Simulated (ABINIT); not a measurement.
**GdO: equation of state with LDA**

Crystal: GdO.

```
Gd O
1.0
     0.00000    2.70000    2.70000
     2.70000    0.00000    2.70000
     2.70000    2.70000    0.00000
Gd O
1 1
Direct
  0.00000 0.00000 0.00000
  0.75000 0.75000 0.75000
```

| Quantity | Value |
| --- | --- |
| Program | ABINIT 10.8.3 (patched build) |
| Task | equation of state |
| Functional | LDA |
| Potentials or basis | JTH PAW LDA v2.0 |
| Cutoff | 626 eV |
| k mesh | 6 × 6 × 6 |
| Occupations | fermi-dirac, width 0.05 eV |
| Spin | collinear spin, ferromagnetic start |
| Starting moments | [7.0, 0.0] μB |
| Fine-grid cutoff | 1224.51 eV |

| Property | Result |
| --- | --- |
| Equilibrium volume | 18.38 Å³/atom (rough: see the caveat) |
| Bulk modulus | 115 GPa (rough) |

Energy against volume, from the lowest point:
| volume (Å³/atom) | energy (meV/atom) |
| --- | --- |
| 18.502 | 0.00 |
| 18.896 | 4.71 |
| 19.289 | 14.44 |
| 19.683 | 28.75 |
| 20.077 | 46.95 |
| 20.470 | 68.64 |
| 20.864 | 93.30 |

Run time: 7.6 min on 1 thread of Arm Neoverse V1 (shared host), peak memory 0.2 GiB.

Caveat: pressures at fixed basis lie under the slope of the energies; the minimum lies near or beyond the end of the volumes run; without U or exact exchange the f levels are misplaced, which can close gaps and shift moments and volumes. The state reached can hang on the start; a lower one may exist.
